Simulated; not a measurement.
**TiGe2: candidate structures**

2 trial structures of TiGe2 are relaxed, then compared.

Program: an electronic-structure code. Level of theory: DFT PBE, scalar-relativistic, plane waves, PAW. These are calculated values, not measurements.

### Step 1. The system as given

The structure is orthorhombic, space group Fddd (No. 70). Conventional cell: a = 5.030 Å, b = 8.594 Å, c = 8.864 Å, α = 90.00°, β = 90.00°, γ = 90.00°. Ti (site symmetry 222) has 10 Ge at 2.60 to 2.95 Å as nearest neighbours. Around Ge (site symmetry 2) lie 5 Ti at 2.60 to 2.95 Å and 5 Ge at 2.60 to 2.96 Å.

Structure file:

```xyz
6
Lattice="0.0000 4.2970 4.4320 2.5150 0.0000 4.4320 2.5150 4.2970 0.0000" Properties=species:S:1:pos:R:3 pbc="T T T"
Ti    0.0000    0.0000    0.0000
Ti    1.2575    2.1485    2.2160
Ge    2.5150    4.2970    5.9123
Ge    2.5150    4.2970    2.9517
Ge    3.7725    6.4455    5.1677
Ge    3.7725    6.4455    8.1283
```

This is candidate A: structure reported for this formula (Fddd, No. 70).

### Step 2. Probe: one point at the start (candidate A)

input.yaml

```yaml
crystal:
  lattice:
    - [0.0, 4.297, 4.432]
    - [2.515, 0.0, 4.432]
    - [2.515, 4.297, 0.0]
  atoms:
    - { symbol: Ti, position: [0.0, 0.0, 0.0] }
    - { symbol: Ti, position: [0.25, 0.25, 0.25] }
    - { symbol: Ge, position: [0.667, 0.667, 0.333] }
    - { symbol: Ge, position: [0.333, 0.333, 0.667] }
    - { symbol: Ge, position: [0.583, 0.583, 0.917] }
    - { symbol: Ge, position: [0.917, 0.917, 0.583] }
basis:
  ecutwfc: 420
kpoints:
  mp_grid: { grid: [6, 6, 6] }
hamiltonian:
  xc: pbe
scf:
  occupations: { method: gaussian, width: 0.1 }
  lower_state_search: "off"
output:
  forces: true
  stress: true
  eigenvalues: true
```

Run with:

```console
> dft run input.yaml --threads 1 --pin off --max-ram 2560MiB --backend cpu --events-out ev --progress --plain --runs-dir out
```

Log (excerpt; [...] marks lines left out):

```text
Warning: RAYON_NUM_THREADS=1 ignored (pool sized by the plan → 1); use --threads N
[...]
Pseudopotentials: kind: paw
Pseudopotential: Ti, paw, valence charge 12, recommended cutoff 420 eV (normal), Ti.paw
Pseudopotential: Ge, paw, valence charge 14, recommended cutoff 420 eV (normal), Ge.paw
Functional definition: PBE
[...]
Crystal: 6 atoms, lattice volume = 95.793 Å³
Basis set: ecut = 420 eV, 1905 PW (Γ), exchange–correlation on 90×72×72 points (8 copies of the dense FFT grid, shifted against one another)
Bands: 48, of which v1, the nominal top of the filled ones, is band 40 counted from 1 (39 counted from 0)
Symmetry: 8 space group operations
Space group: Fddd (ITA 70), of the structure as read, at distance tolerance 4.6e-5 Å
[...]
SCF converged after 6 iterations
Free energy (F): -22181.729840 eV
[...]
E sigma→0 (E₀):  -22181.727205 eV
Entropy (-TS):   -0.005268 eV (-0.878 meV/atom)
Fermi energy:    13.823279 eV
[...]
--- Forces (eV/Å), atoms counted from 1 ---
  atom   1  Ti     0.00000000     0.00000000     0.00000000
  atom   2  Ti     0.00000000     0.00000000     0.00000000
  atom   3  Ge     0.00000000     0.00000000     0.12854437
  atom   4  Ge     0.00000000     0.00000000    -0.12854437
  atom   5  Ge     0.00000000     0.00000000    -0.12854437
  atom   6  Ge     0.00000000     0.00000000     0.12854437
[...]
--- Stress (GPa, compression-positive) ---
        2.999084       0.000000       0.000000
        0.000000       9.449647       0.000000
        0.000000       0.000000      -4.170038
  P = ⅓ Tr σ = 2.7596 GPa (27.596 kbar)
--- Band table (eV; the first three rows and the last of 46) ---
[...]
```

Run time: 18 s. Hardware: 1 thread of Intel Xeon Platinum 8259CL at 2.50GHz (Skylake/Cascade Lake), shared host; peak memory 0.54 GiB.

The probe gives pressure 2.8 GPa, largest force 0.13 eV/Å, gap on this mesh none (metal). By this gap the next run takes a mesh of 10×10×10.

[end of part 1 of 4]
